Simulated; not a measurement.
# CH4ClISi: one molecule under many settings, part 2 of 2

Gaussian basis; the settings change from run to run.

### Step 6. HSE06/ANO-RCC-VTZP

This run has unrestricted orbitals, coordinates scaled by 1.05, D3(BJ) dispersion.

in.yaml reads:

```yaml
crystal:
  periodic: [false, false, false]
  atoms:
    - {symbol: C, position_ang: [-0.026438, 1.097435, 0.000320]}
    - {symbol: Si, position_ang: [-0.023313, -0.839720, 0.159042]}
    - {symbol: Cl, position_ang: [1.949687, -1.519846, 0.692227]}
    - {symbol: I, position_ang: [-0.717975, -1.902345, -2.064491]}
    - {symbol: H, position_ang: [-1.078117, 1.467789, -0.268180]}
    - {symbol: H, position_ang: [0.292483, 1.569164, 0.996699]}
    - {symbol: H, position_ang: [0.701829, 1.433917, -0.817850]}
    - {symbol: H, position_ang: [-1.001345, -1.366559, 1.243539]}
basis:
  gaussian: {orbitals: ANO-RCC-VTZP}
magnetization: {spin_polarized: true, initial_magnetization: 0}
hamiltonian: {xc: {name: HSE06}, dispersion: d3bj}
```

Started as:

```console
$ dft run in.yaml --threads 4 --pin off --events-out ev --progress --plain --max-ram 10444MiB
```

The program printed:

```text
Functional definition: HSE06
  name "HSE06"
  cite "Heyd, Scuseria & Ernzerhof, J. Chem. Phys. 118, 8207 (2003) doi:10.1063/1.1564060"
  cite "Krukau, Vydrov, Izmaylov & Scuseria, J. Chem. Phys. 125, 224106 (2006) doi:10.1063/1.2404663"
  cite "Heyd & Scuseria, J. Chem. Phys. 120, 7274 (2004) doi:10.1063/1.1668634"
  cite "Ernzerhof & Perdew, J. Chem. Phys. 109, 3313 (1998) doi:10.1063/1.476928"
  cite "Perdew, Burke & Ernzerhof, Phys. Rev. Lett. 77, 3865 (1996) doi:10.1103/PhysRevLett.77.3865"
  parent pbe
  parameter a = 0.25
  parameter omega = 0.11/bohr
  # The whole range is PBE's own exchange, as in plane waves. The composition of these papers is wPBEh.
  exchange = pbe_x - a*pbe_x_sr(omega) + a*exact_x_sr(omega)
  correlation = pbe_c
1992 factors; their error is unknown
111 factors; integrals over basis functions are off by at most 1.9e-6 eV
mean field evaluation 1: about -215164.7803 eV, gradient 3.3e1 eV
mean field evaluation 2: about -215160.0103 eV, gradient 4.1e1 eV
mean field evaluation 4: about -215170.0005 eV, gradient 2.9e0 eV
mean field evaluation 8: about -215170.0376 eV, gradient 3.7e-2 eV
mean field evaluation 16: about -215170.3263 eV, gradient 5.9e-5 eV
mean field -215170.32632341 eV, -7907.3636446999 hartree, gradient 5.9e-5 eV, S^2 0.000000; 0 other end points of the search recorded, 0 dependent functions left out
reference -215170.32638307 eV, -7907.3636468922 hartree; 47, 47 occupied and 175, 175 virtual orbitals, 1992 factors
Total energy: -215170.51032753 eV, -7907.3704067264 hartree
Relativity: scalar
```

Wall time 15 s (4 threads of Arm Neoverse V2, shared host); peak memory 1.5 GiB.

⟨S²⟩ 0.000.

### Step 7. rPW86-PBE/STO-3G

Set apart from the defaults: multiplicity 3, rVV10 dispersion.

in.yaml reads:

```yaml
crystal:
  periodic: [false, false, false]
  atoms:
    - {symbol: C, position_ang: [-0.025179, 1.045176, 0.000305]}
    - {symbol: Si, position_ang: [-0.022203, -0.799733, 0.151468]}
    - {symbol: Cl, position_ang: [1.856845, -1.447472, 0.659264]}
    - {symbol: I, position_ang: [-0.683786, -1.811757, -1.966182]}
    - {symbol: H, position_ang: [-1.026778, 1.397895, -0.255409]}
    - {symbol: H, position_ang: [0.278555, 1.494442, 0.949237]}
    - {symbol: H, position_ang: [0.668409, 1.365635, -0.778905]}
    - {symbol: H, position_ang: [-0.953662, -1.301485, 1.184323]}
basis:
  gaussian: {orbitals: STO-3G}
magnetization: {spin_polarized: true, initial_magnetization: 2}
hamiltonian: {xc: {name: rPW86-PBE}, dispersion: rvv10}
output: {forces: true}
```

Launched as before.

The program printed:

```text
Functional definition: rPW86-PBE+rVV10
  name "rPW86-PBE+rVV10"
  cite "Murray, Lee & Langreth, J. Chem. Theory Comput. 5, 2754 (2009) doi:10.1021/ct900365q"
  cite "Perdew, Burke & Ernzerhof, Phys. Rev. Lett. 77, 3865 (1996) doi:10.1103/PhysRevLett.77.3865"
  cite "Vydrov & Van Voorhis, J. Chem. Phys. 133, 244103 (2010) doi:10.1063/1.3521275"
  cite "Sabatini, Gorni & de Gironcoli, Phys. Rev. B 87, 041108(R) (2013) doi:10.1103/PhysRevB.87.041108"
  parent "pbe"
  exchange = rpw86_x
  correlation = pbe_c + rvv10(6.3, 0.0093)
607 factors; integrals over basis functions are off by at most 2.2e-5 eV
mean field evaluation 1: about -207773.4148 eV, gradient 1.3e1 eV
mean field evaluation 2: about -207764.7610 eV, gradient 2.7e1 eV
mean field evaluation 4: about -207771.3633 eV, gradient 1.1e1 eV
mean field evaluation 8: about -207775.2144 eV, gradient 1.5e0 eV
mean field evaluation 16: about -207775.2217 eV, gradient 8.7e-2 eV
mean field evaluation 32: about -207775.2221 eV, gradient 5.6e-6 eV
mean field evaluation 64: about -207775.2201 eV, gradient 1.5e-1 eV
mean field -207775.22209624 eV, -7635.5985769331 hartree, gradient 8.6e-9 eV, S^2 2.000399; 7 other end points of the search recorded, 0 dependent functions left out
the calculation of the forces begins
reference -207775.22216914 eV, -7635.5985796120 hartree; 48, 46 occupied and 6, 8 virtual orbitals, 607 factors
Total energy: -207775.22216914 eV, -7635.5985796120 hartree
Atom 0 at    -0.025179     1.045176     0.000305 Å, force    -0.170622     1.175511     1.002696 eV/Å
Atom 1 at    -0.022203    -0.799733     0.151468 Å, force    -0.630934     0.966947     2.531868 eV/Å
Atom 2 at     1.856845    -1.447472     0.659264 Å, force     3.641861    -0.683860     2.062759 eV/Å
Atom 3 at    -0.683786    -1.811757    -1.966182 Å, force    -2.648040    -2.907492    -6.485293 eV/Å
Atom 4 at    -1.026778     1.397895    -0.255409 Å, force    -0.406608     0.206686    -0.071346 eV/Å
Atom 5 at     0.278555     1.494442     0.949237 Å, force     0.108911     0.580688     0.322675 eV/Å
Atom 6 at     0.668409     1.365635    -0.778905 Å, force     0.310501     0.093567    -0.311294 eV/Å
Atom 7 at    -0.953662    -1.301485     1.184323 Å, force    -0.205068     0.567953     0.947934 eV/Å
Dipole moment:    -0.484865     0.233755    -0.138916 e Å
```

It took 23 s on 4 threads of Arm Neoverse V2, shared host; peak memory 0.25 GiB.

Largest force 7.585 eV/Å, dipole 2.67 D, ⟨S²⟩ 2.000.

### Step 8. r2SCAN0/def2-SVPD

Options: charge -1, multiplicity 2, atoms shaken by 0.15 Å, a grid of angular degree 47, the search for lower states set to off.

in.yaml reads:

```yaml
crystal:
  periodic: [false, false, false]
  atoms:
    - {symbol: C, position_ang: [-0.344644, 0.954615, -0.151038]}
    - {symbol: Si, position_ang: [0.022722, -0.537251, 0.047739]}
    - {symbol: Cl, position_ang: [1.988759, -1.377242, 0.954715]}
    - {symbol: I, position_ang: [-0.559434, -1.784535, -1.892156]}
    - {symbol: H, position_ang: [-0.806788, 1.350579, -0.206984]}
    - {symbol: H, position_ang: [0.314222, 1.492769, 0.919542]}
    - {symbol: H, position_ang: [0.361282, 1.493608, -0.761997]}
    - {symbol: H, position_ang: [-0.879467, -1.159550, 1.166558]}
basis:
  gaussian: {orbitals: def2-SVPD, final_grid: {core_spheres: 20, valence_spheres: 16, degree: 47}}
total_charge: -1
magnetization: {spin_polarized: true, initial_magnetization: 1}
hamiltonian: {xc: {name: r2SCAN0}}
scf: {lower_state_search: off}
output: {forces: true}
```

Launched as before.

The program printed:

```text
Functional definition: r2SCAN0
  name "r2SCAN0"
  cite "Bursch, Neugebauer, Ehlert & Grimme, J. Chem. Phys. 156, 134105 (2022) doi:10.1063/5.0086040"
  cite "Furness, Kaplan, Ning, Perdew & Sun, J. Phys. Chem. Lett. 11, 8208 (2020) doi:10.1021/acs.jpclett.0c02405"
  cite "Furness, Kaplan, Ning, Perdew & Sun, J. Phys. Chem. Lett. 11, 9248 (2020) doi:10.1021/acs.jpclett.0c03077"
  parent r2scan
  parameter a = 0.25
  parameter k0 = 0.174
  parameter k1 = 0.065
  parameter a1 = 4.9479
  exchange = (1 - a)*r2scan_x(k0 = k0, k1 = k1, a1 = a1) + a*exact_x
  correlation = r2scan_c
these checks for a lower state are left out or cut short: stability, starts, cluster_reference, orbital_swaps, neighbouring_geometries, increment
1435 factors; integrals over basis functions are off by at most 1.0e-3 eV
mean field evaluation 1: about -29575.3305 eV, gradient 4.0e1 eV
mean field evaluation 2: about -29567.6192 eV, gradient 5.3e1 eV
mean field evaluation 4: about -29583.5740 eV, gradient 4.8e0 eV
mean field evaluation 8: about -29583.8154 eV, gradient 5.2e-1 eV
mean field evaluation 16: about -29583.8354 eV, gradient 2.0e-2 eV
mean field evaluation 32: about -29583.8354 eV, gradient 1.2e-5 eV
mean field -29583.83541182 eV, -1087.1858987404 hartree, gradient 4.6e-6 eV, S^2 0.755962; 0 other end points of the search recorded, 0 dependent functions left out
the calculation of the forces begins
reference -29583.83544200 eV, -1087.1858998497 hartree; 34, 33 occupied and 104, 105 virtual orbitals, 1435 factors
Total energy: -29583.83544200 eV, -1087.1858998497 hartree
Atom 0 at    -0.344644     0.954615    -0.151038 Å, force    63.473686   -39.076062     9.017348 eV/Å
Atom 1 at     0.022722    -0.537251     0.047739 Å, force     1.931645   -11.228178     3.275476 eV/Å
Atom 2 at     1.988759    -1.377242     0.954715 Å, force     1.135846    -0.156746     0.838242 eV/Å
Atom 3 at    -0.559434    -1.784535    -1.892156 Å, force    -0.882979    -1.238374    -2.083579 eV/Å
Atom 4 at    -0.806788     1.350579    -0.206984 Å, force   -64.926416    53.168151    -6.633675 eV/Å
Atom 5 at     0.314222     1.492769     0.919542 Å, force    -2.041883    -1.564646    -2.370304 eV/Å
Atom 6 at     0.361282     1.493608    -0.761997 Å, force     0.915691    -0.307340    -1.305503 eV/Å
Atom 7 at    -0.879467    -1.159550     1.166558 Å, force     0.394409     0.403194    -0.738005 eV/Å
Dipole moment:    -0.609647     0.427349    -0.633833 e Å
Checks for a lower state left out: stability, starts, cluster_reference, orbital_swaps, neighbouring_geometries, increment
```

Wall time 10 s (4 threads of Arm Neoverse V2, shared host); peak memory 0.45 GiB.

Largest force 84.180 eV/Å, ⟨S²⟩ 0.756.

### Step 9. B2PLYP/def2-SVP

Options: charge +1, multiplicity 2, a point charge of 0.50 e beside it.

in.yaml reads:

```yaml
crystal:
  periodic: [false, false, false]
  atoms:
    - {symbol: C, position_ang: [-0.025179, 1.045176, 0.000305]}
    - {symbol: Si, position_ang: [-0.022203, -0.799733, 0.151468]}
    - {symbol: Cl, position_ang: [1.856845, -1.447472, 0.659264]}
    - {symbol: I, position_ang: [-0.683786, -1.811757, -1.966182]}
    - {symbol: H, position_ang: [-1.026778, 1.397895, -0.255409]}
    - {symbol: H, position_ang: [0.278555, 1.494442, 0.949237]}
    - {symbol: H, position_ang: [0.668409, 1.365635, -0.778905]}
    - {symbol: H, position_ang: [-0.953662, -1.301485, 1.184323]}
basis:
  gaussian: {orbitals: def2-SVP, point_charges: [{charge: 0.50, position_ang: [5.460, -0.341, 0.185]}]}
total_charge: 1
magnetization: {spin_polarized: true, initial_magnetization: 1}
hamiltonian: {xc: {name: B2PLYP}}
```

Launched as before.

The program printed:

```text
Functional definition: B2PLYP
  name "B2PLYP"
  cite "Grimme, J. Chem. Phys. 124, 034108 (2006) doi:10.1063/1.2148954"
  cite "Becke, Phys. Rev. A 38, 3098 (1988) doi:10.1103/PhysRevA.38.3098"
  cite "Lee, Yang & Parr, Phys. Rev. B 37, 785 (1988) doi:10.1103/PhysRevB.37.785"
  parameter a = 0.53
  parameter c = 0.27
  exchange = (1 - a)*b88_x + a*exact_x
  correlation = (1 - c)*lyp_c + c*(mp2_os + mp2_ss)
1013 factors; integrals over basis functions are off by at most 1.1e-3 eV
mean field evaluation 1: about -29561.4944 eV, gradient 3.3e1 eV
mean field evaluation 2: about -29561.5218 eV, gradient 3.2e1 eV
mean field evaluation 4: about -29566.6349 eV, gradient 7.9e0 eV
mean field evaluation 8: about -29567.1150 eV, gradient 3.7e-1 eV
mean field evaluation 16: about -29567.1229 eV, gradient 5.6e-2 eV
mean field evaluation 32: about -29567.1320 eV, gradient 3.8e-2 eV
mean field -29567.13356313 eV, -1086.5721171219 hartree, gradient 9.6e-6 eV, S^2 0.753944; 4 other end points of the search recorded, 0 dependent functions left out
15 core orbitals not correlated: weight in the atoms' cores, before any rotation towards them, 1.000 or more for the frozen orbitals, at most 0.000 for the correlated occupied ones
reference -29567.13371763 eV, -1086.5721227998 hartree; 18, 17 occupied and 63, 64 virtual orbitals, 1013 factors
second order -15.70859766 eV of doubles, -0.00000000 eV of singles
Total energy: -29571.37503900 eV, -1086.7279884853 hartree
```

Run time: 7 s. Hardware: 4 threads of Arm Neoverse V2, shared host; peak memory 0.34 GiB.

⟨S²⟩ 0.754.

### Step 10. All runs side by side

```tsv
level	charge	multiplicity	geometry	functions	energy (eV)	time
wB97M-V/def2-TZVPP	0	1	relaxed	221	-29605.299	9 s
B2GP-PLYP/def2-mTZVPP	1	2	relaxed	129	-29574.218	14 s
PBE0/ANO-RCC-VTZP	1	2	shaken	222	-215158.552	58 s
BLYP/def2-SVP	0	1	relaxed	96	-29596.550	0.85 s
HSE06/ANO-RCC-VTZP	0	1	scaled	222	-215170.510	15 s
rPW86-PBE/STO-3G	0	3	relaxed	54	-207775.222	23 s
r2SCAN0/def2-SVPD	-1	2	shaken	138	-29583.835	10 s
B2PLYP/def2-SVP	1	2	relaxed, point charge	96	-29571.375	7 s
```

### Step 11. What came out

This closing draws on all 2 parts.

| quantity | value |
| --- | --- |
| runs | 8 |
| quickest | BLYP/def2-SVP, 0.85 s |
| slowest | PBE0/ANO-RCC-VTZP, 58 s |
| spread of total energies, same state and geometry | 8.7 eV |
| dipole, same state and geometry | 1.87 to 1.93 D |

In words: Run time spans a factor of 68, from BLYP/def2-SVP to PBE0/ANO-RCC-VTZP. The jobs differ in tasks and options as well as level. At the PBE0-D4/def2-TZVP geometry and in the same state, runs without warnings or point charges leave forces up to 0.82 eV/Å (BLYP/def2-SVP).
